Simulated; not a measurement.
# YSi (quartet): SPW92, PBE, r2SCAN, PBE0, B3LYP, wB97M-V over vertical spin and charge gaps, def2-SVP

How well do these functionals follow the top wave-function level for YSi (quartet) over vertical spin and charge gaps?

The runs use an electronic-structure code, Gaussian basis; def2-SVP, all electrons in the functionals.

The runs, in order: SPW92, PBE, r2SCAN, PBE0, B3LYP, wB97M-V, at charge 0, quartet; charge 0, doublet; charge 0, sextet; charge 1, triplet; charge 1, quintet (not every functional at every point).

24 further runs of the same task are left out: 12 for a known fault of the program, 6 that didn't finish, 6 set aside as unsound or not needed.

## Step 1: The system

The geometry is a PBE0/def2-TZVP stationary point (not a proven minimum). No spin-orbit coupling is included. Elements past krypton take def2 core potentials.

2 atoms, charge 0, spin multiplicity 4.

Atoms are counted from 1 here; the program's logs count them from 0.

Bond lengths: Y1–Si2 2.663 Å.

No dispersion term is added; wB97M-V holds VV10 nonlocal correlation. B3LYP takes the VWN-RPA correlation.

The geometry shown and the zero of energy belong to the point charge 0, quartet. The yardstick, UCCSDT(Q), and other wave-function levels (R restricted, U unrestricted, valence and pair active spaces) come from earlier runs.

## Step 2: SPW92, charge 0, quartet

File in.yaml:

```yaml
crystal:
  periodic: [false, false, false]
  atoms:
    - {symbol: Y, position_ang: [0.000000, 0.000000, 0.000000]}
    - {symbol: Si, position_ang: [0.000000, 0.000000, 2.663000]}
basis:
  gaussian: {orbitals: def2-SVP}
magnetization: {spin_polarized: true, initial_magnetization: 3}
hamiltonian: {xc: {name: SPW92}}
```

Launch:

```console
$ dft run in.yaml --threads 1 --pin off --events-out ev --progress --plain --max-ram 2393MiB
```

The program printed, shortened:

```text
Functional definition: SPW92
  name "SPW92"
  cite "Dirac, Proc. Camb. Phil. Soc. 26, 376 (1930) doi:10.1017/S0305004100016108"
  cite "Slater, Phys. Rev. 81, 385 (1951) doi:10.1103/PhysRev.81.385"
  cite "Perdew & Wang, Phys. Rev. B 45, 13244 (1992) doi:10.1103/PhysRevB.45.13244"
[...]
485 factors; their error is unknown
[...]
mean field -8879.37157442 eV, -326.3108867056 hartree, gradient 2.2e-5 eV, S^2 3.763759; 11 other end points of the search recorded, 0 dependent functions left out
reference -8879.37160458 eV, -326.3108878139 hartree; 14, 11 occupied and 35, 38 virtual orbitals, 485 factors
Total energy: -8879.37160458 eV, -326.3108878139 hartree
```

Wall time 2 s (1 thread of AMD EPYC 9R45, shared host).

From the report: ⟨S²⟩ of the determinant 3.764 (pure quartet: 3.75).

## Step 3: SPW92, charge 0, sextet

Edit in.yaml of step 2 so:

```diff
@@ -7,3 +7,3 @@
   gaussian: {orbitals: def2-SVP}
-magnetization: {spin_polarized: true, initial_magnetization: 3}
+magnetization: {spin_polarized: true, initial_magnetization: 5}
 hamiltonian: {xc: {name: SPW92}}
```

The command is unchanged.

The program printed, shortened:

```text
Functional definition: SPW92
  name "SPW92"
  cite "Dirac, Proc. Camb. Phil. Soc. 26, 376 (1930) doi:10.1017/S0305004100016108"
  cite "Slater, Phys. Rev. 81, 385 (1951) doi:10.1103/PhysRev.81.385"
  cite "Perdew & Wang, Phys. Rev. B 45, 13244 (1992) doi:10.1103/PhysRevB.45.13244"
[...]
485 factors; their error is unknown
[...]
mean field -8878.18267234 eV, -326.2671953601 hartree, gradient 6.9e-6 eV, S^2 8.750594; 9 other end points of the search recorded, 0 dependent functions left out
reference -8878.18270294 eV, -326.2671964847 hartree; 15, 10 occupied and 34, 39 virtual orbitals, 485 factors
Total energy: -8878.18270294 eV, -326.2671964847 hartree
```

It took 1.7 s on 1 thread of AMD EPYC 9R45, shared host.

From the report: ⟨S²⟩ of the determinant 8.751 (pure sextet: 8.75).

From charge 0, quartet: +1.189 eV.

## Step 4: SPW92, charge 1, quintet

Edit in.yaml of step 3 so:

```diff
@@ -7,3 +7,4 @@
   gaussian: {orbitals: def2-SVP}
-magnetization: {spin_polarized: true, initial_magnetization: 5}
+total_charge: 1
+magnetization: {spin_polarized: true, initial_magnetization: 4}
 hamiltonian: {xc: {name: SPW92}}
```

The command is unchanged.

The program printed, shortened:

```text
Functional definition: SPW92
  name "SPW92"
  cite "Dirac, Proc. Camb. Phil. Soc. 26, 376 (1930) doi:10.1017/S0305004100016108"
  cite "Slater, Phys. Rev. 81, 385 (1951) doi:10.1103/PhysRev.81.385"
  cite "Perdew & Wang, Phys. Rev. B 45, 13244 (1992) doi:10.1103/PhysRevB.45.13244"
[...]
485 factors; their error is unknown
[...]
mean field -8872.73862574 eV, -326.0671303379 hartree, gradient 8.7e-6 eV, S^2 6.000441; 8 other end points of the search recorded, 0 dependent functions left out
reference -8872.73866371 eV, -326.0671317330 hartree; 14, 10 occupied and 35, 39 virtual orbitals, 485 factors
Total energy: -8872.73866371 eV, -326.0671317330 hartree
```

Run time: 1.7 s. Hardware: 1 thread of AMD EPYC 9R45, shared host.

From the report: ⟨S²⟩ of the determinant 6.000 (pure quintet: 6.00).

From charge 0, quartet: +6.633 eV.

## Step 5: PBE, charge 0, quartet

File in.yaml:

```yaml
crystal:
  periodic: [false, false, false]
  atoms:
    - {symbol: Y, position_ang: [0.000000, 0.000000, 0.000000]}
    - {symbol: Si, position_ang: [0.000000, 0.000000, 2.663000]}
basis:
  gaussian: {orbitals: def2-SVP}
magnetization: {spin_polarized: true, initial_magnetization: 3}
hamiltonian: {xc: {name: PBE}}
output: {orbitals: {seedname: orbitals}}
```

Same command.

The program printed, shortened:

```text
Functional definition: PBE
  name "PBE"
  cite "Perdew, Burke & Ernzerhof, Phys. Rev. Lett. 77, 3865 (1996) doi:10.1103/PhysRevLett.77.3865"
  parent pbe
[...]
485 factors; their error is unknown
[...]
mean field -8909.98838496 eV, -327.4360337402 hartree, gradient 1.7e-5 eV, S^2 3.777542; 13 other end points of the search recorded, 0 dependent functions left out
reference -8909.98841938 eV, -327.4360350050 hartree; 14, 11 occupied and 35, 38 virtual orbitals, 485 factors
Total energy: -8909.98841938 eV, -327.4360350050 hartree
```

It took 4.8 s on 1 thread of AMD EPYC 9R45, shared host.

From the report: ⟨S²⟩ of the determinant 3.778 (pure quartet: 3.75).

## Step 6: PBE, charge 0, doublet

Edit in.yaml of step 5 so:

```diff
@@ -7,3 +7,3 @@
   gaussian: {orbitals: def2-SVP}
-magnetization: {spin_polarized: true, initial_magnetization: 3}
+magnetization: {spin_polarized: true, initial_magnetization: 1}
 hamiltonian: {xc: {name: PBE}}
```

The command is unchanged.

The program printed, shortened:

```text
Functional definition: PBE
  name "PBE"
  cite "Perdew, Burke & Ernzerhof, Phys. Rev. Lett. 77, 3865 (1996) doi:10.1103/PhysRevLett.77.3865"
  parent pbe
[...]
485 factors; their error is unknown
[...]
mean field -8909.84512158 eV, -327.4307689082 hartree, gradient 8.9e-6 eV, S^2 1.460524; 27 other end points of the search recorded, 0 dependent functions left out
reference -8909.84515469 eV, -327.4307701250 hartree; 13, 12 occupied and 36, 37 virtual orbitals, 485 factors
Total energy: -8909.84515469 eV, -327.4307701250 hartree
```

Wall time 14 s (1 thread of AMD EPYC 9R45, shared host).

From the report: ⟨S²⟩ of the determinant 1.461 (pure doublet: 0.75). The determinant is far from a pure spin state, so its energy mixes those of several spin states (harmless only where they are near-degenerate, as at dissociation).

From charge 0, quartet: +0.143 eV.

## Step 7: PBE, charge 0, sextet

Edit in.yaml of step 6 so:

```diff
@@ -7,3 +7,3 @@
   gaussian: {orbitals: def2-SVP}
-magnetization: {spin_polarized: true, initial_magnetization: 1}
+magnetization: {spin_polarized: true, initial_magnetization: 5}
 hamiltonian: {xc: {name: PBE}}
```

The command is unchanged.

The program printed, shortened:

```text
Functional definition: PBE
  name "PBE"
  cite "Perdew, Burke & Ernzerhof, Phys. Rev. Lett. 77, 3865 (1996) doi:10.1103/PhysRevLett.77.3865"
  parent pbe
[...]
485 factors; their error is unknown
[...]
mean field -8909.02596253 eV, -327.4006653682 hartree, gradient 1.2e-5 eV, S^2 8.750642; 9 other end points of the search recorded, 0 dependent functions left out
reference -8909.02600131 eV, -327.4006667935 hartree; 15, 10 occupied and 34, 39 virtual orbitals, 485 factors
Total energy: -8909.02600131 eV, -327.4006667935 hartree
```

It took 3.9 s on 1 thread of AMD EPYC 9R45, shared host.

From the report: ⟨S²⟩ of the determinant 8.751 (pure sextet: 8.75).

From charge 0, quartet: +0.962 eV.

## Step 8: PBE, charge 1, triplet

Edit in.yaml of step 7 so:

```diff
@@ -7,3 +7,4 @@
   gaussian: {orbitals: def2-SVP}
-magnetization: {spin_polarized: true, initial_magnetization: 5}
+total_charge: 1
+magnetization: {spin_polarized: true, initial_magnetization: 2}
 hamiltonian: {xc: {name: PBE}}
```

The command is unchanged.

The program printed, shortened:

```text
Functional definition: PBE
  name "PBE"
  cite "Perdew, Burke & Ernzerhof, Phys. Rev. Lett. 77, 3865 (1996) doi:10.1103/PhysRevLett.77.3865"
  parent pbe
[...]
485 factors; their error is unknown
[...]
mean field -8903.77970372 eV, -327.2078689130 hartree, gradient 2.9e-6 eV, S^2 2.008848; 11 other end points of the search recorded, 0 dependent functions left out
reference -8903.77975052 eV, -327.2078706328 hartree; 13, 11 occupied and 36, 38 virtual orbitals, 485 factors
Total energy: -8903.77975052 eV, -327.2078706328 hartree
```

It took 6 s on 1 thread of AMD EPYC 9R45, shared host.

From the report: ⟨S²⟩ of the determinant 2.009 (pure triplet: 2.00).

From charge 0, quartet: +6.209 eV.

## Step 9: PBE, charge 1, quintet

Edit in.yaml of step 8 so:

```diff
@@ -8,3 +8,3 @@
 total_charge: 1
-magnetization: {spin_polarized: true, initial_magnetization: 2}
+magnetization: {spin_polarized: true, initial_magnetization: 4}
 hamiltonian: {xc: {name: PBE}}
```

Launched as before.

The program printed, shortened:

```text
Functional definition: PBE
  name "PBE"
  cite "Perdew, Burke & Ernzerhof, Phys. Rev. Lett. 77, 3865 (1996) doi:10.1103/PhysRevLett.77.3865"
  parent pbe
[...]
485 factors; their error is unknown
[...]
mean field -8903.57458028 eV, -327.2003307658 hartree, gradient 7.5e-6 eV, S^2 6.000490; 10 other end points of the search recorded, 0 dependent functions left out
reference -8903.57462733 eV, -327.2003324949 hartree; 14, 10 occupied and 35, 39 virtual orbitals, 485 factors
Total energy: -8903.57462733 eV, -327.2003324949 hartree
```

It took 4.8 s on 1 thread of AMD EPYC 9R45, shared host.

From the report: ⟨S²⟩ of the determinant 6.000 (pure quintet: 6.00).

From charge 0, quartet: +6.414 eV.

## Step 10: r2SCAN, charge 0, quartet

File in.yaml:

```yaml
crystal:
  periodic: [false, false, false]
  atoms:
    - {symbol: Y, position_ang: [0.000000, 0.000000, 0.000000]}
    - {symbol: Si, position_ang: [0.000000, 0.000000, 2.663000]}
basis:
  gaussian: {orbitals: def2-SVP}
magnetization: {spin_polarized: true, initial_magnetization: 3}
hamiltonian: {xc: {name: r2SCAN}}
```

Same command.

The program printed, shortened:

```text
Functional definition: r2SCAN
  name "r2SCAN"
  cite "Furness, Kaplan, Ning, Perdew & Sun, J. Phys. Chem. Lett. 11, 8208 (2020) doi:10.1021/acs.jpclett.0c02405"
  cite "Furness, Kaplan, Ning, Perdew & Sun, J. Phys. Chem. Lett. 11, 9248 (2020) doi:10.1021/acs.jpclett.0c03077"
  parent r2scan
[...]
485 factors; their error is unknown
[...]
mean field -8913.28180935 eV, -327.5570648544 hartree, gradient 6.0e-6 eV, S^2 3.873431; 9 other end points of the search recorded, 0 dependent functions left out
reference -8913.28184020 eV, -327.5570659878 hartree; 14, 11 occupied and 35, 38 virtual orbitals, 485 factors
Total energy: -8913.28184020 eV, -327.5570659878 hartree
```

It took 15 s on 1 thread of AMD EPYC 9R45, shared host.

From the report: ⟨S²⟩ of the determinant 3.873 (pure quartet: 3.75).

## Step 11: r2SCAN, charge 0, doublet

Edit in.yaml of step 10 so:

```diff
@@ -7,3 +7,3 @@
   gaussian: {orbitals: def2-SVP}
-magnetization: {spin_polarized: true, initial_magnetization: 3}
+magnetization: {spin_polarized: true, initial_magnetization: 1}
 hamiltonian: {xc: {name: r2SCAN}}
```

The command is unchanged.

The program printed, shortened:

```text
Functional definition: r2SCAN
  name "r2SCAN"
  cite "Furness, Kaplan, Ning, Perdew & Sun, J. Phys. Chem. Lett. 11, 8208 (2020) doi:10.1021/acs.jpclett.0c02405"
  cite "Furness, Kaplan, Ning, Perdew & Sun, J. Phys. Chem. Lett. 11, 9248 (2020) doi:10.1021/acs.jpclett.0c03077"
  parent r2scan
[...]
485 factors; their error is unknown
[...]
mean field -8913.23736256 eV, -327.5554314648 hartree, gradient 7.9e-6 eV, S^2 1.766072; 19 other end points of the search recorded, 0 dependent functions left out
reference -8913.23739168 eV, -327.5554325348 hartree; 13, 12 occupied and 36, 37 virtual orbitals, 485 factors
Total energy: -8913.23739168 eV, -327.5554325348 hartree
```

It took 36 s on 1 thread of AMD EPYC 9R45, shared host.

From the report: ⟨S²⟩ of the determinant 1.766 (pure doublet: 0.75). The determinant is far from a pure spin state, so its energy mixes those of several spin states (harmless only where they are near-degenerate, as at dissociation).

From charge 0, quartet: +0.044 eV.

## Step 12: r2SCAN, charge 0, sextet

Edit in.yaml of step 11 so:

```diff
@@ -7,3 +7,4 @@
   gaussian: {orbitals: def2-SVP}
-magnetization: {spin_polarized: true, initial_magnetization: 1}
+magnetization: {spin_polarized: true, initial_magnetization: 5}
 hamiltonian: {xc: {name: r2SCAN}}
+output: {forces: true}
```

The command is unchanged.

The program printed, shortened:

```text
Functional definition: r2SCAN
  name "r2SCAN"
  cite "Furness, Kaplan, Ning, Perdew & Sun, J. Phys. Chem. Lett. 11, 8208 (2020) doi:10.1021/acs.jpclett.0c02405"
  cite "Furness, Kaplan, Ning, Perdew & Sun, J. Phys. Chem. Lett. 11, 9248 (2020) doi:10.1021/acs.jpclett.0c03077"
  parent r2scan
[...]
485 factors; their error is unknown
[...]
mean field -8912.76387423 eV, -327.5380310897 hartree, gradient 1.1e-5 eV, S^2 8.751390; 9 other end points of the search recorded, 0 dependent functions left out
[...]
reference -8912.76389556 eV, -327.5380318734 hartree; 15, 10 occupied and 34, 39 virtual orbitals, 485 factors
Total energy: -8912.76389556 eV, -327.5380318734 hartree
Atom 0 at     0.000000     0.000000     0.000000 Å, force    -0.000000     0.000000    -0.543164 eV/Å
Atom 1 at     0.000000     0.000000     2.663000 Å, force     0.000000    -0.000000     0.543164 eV/Å
Dipole moment:    -0.000000     0.000000    -0.724023 e Å
```

Run time: 8.5 s. Hardware: 1 thread of AMD EPYC 9R45, shared host.

From the report: ⟨S²⟩ of the determinant 8.751 (pure sextet: 8.75).

From charge 0, quartet: +0.518 eV.

## Step 13: r2SCAN, charge 1, triplet

Edit in.yaml of step 12 so:

```diff
@@ -7,4 +7,4 @@
   gaussian: {orbitals: def2-SVP}
-magnetization: {spin_polarized: true, initial_magnetization: 5}
+total_charge: 1
+magnetization: {spin_polarized: true, initial_magnetization: 2}
 hamiltonian: {xc: {name: r2SCAN}}
-output: {forces: true}
```

The command is unchanged.

The program printed, shortened:

```text
Functional definition: r2SCAN
  name "r2SCAN"
  cite "Furness, Kaplan, Ning, Perdew & Sun, J. Phys. Chem. Lett. 11, 8208 (2020) doi:10.1021/acs.jpclett.0c02405"
  cite "Furness, Kaplan, Ning, Perdew & Sun, J. Phys. Chem. Lett. 11, 9248 (2020) doi:10.1021/acs.jpclett.0c03077"
  parent r2scan
[...]
485 factors; their error is unknown
[...]
mean field -8907.16618342 eV, -327.3323197464 hartree, gradient 4.6e-6 eV, S^2 2.159958; 10 other end points of the search recorded, 0 dependent functions left out
reference -8907.16620801 eV, -327.3323206504 hartree; 13, 11 occupied and 36, 38 virtual orbitals, 485 factors
Total energy: -8907.16620801 eV, -327.3323206504 hartree
```

Wall time 14 s (1 thread of AMD EPYC 9R45, shared host).

From the report: ⟨S²⟩ of the determinant 2.160 (pure triplet: 2.00).

From charge 0, quartet: +6.116 eV.

(Continued in part 2 of 3.)
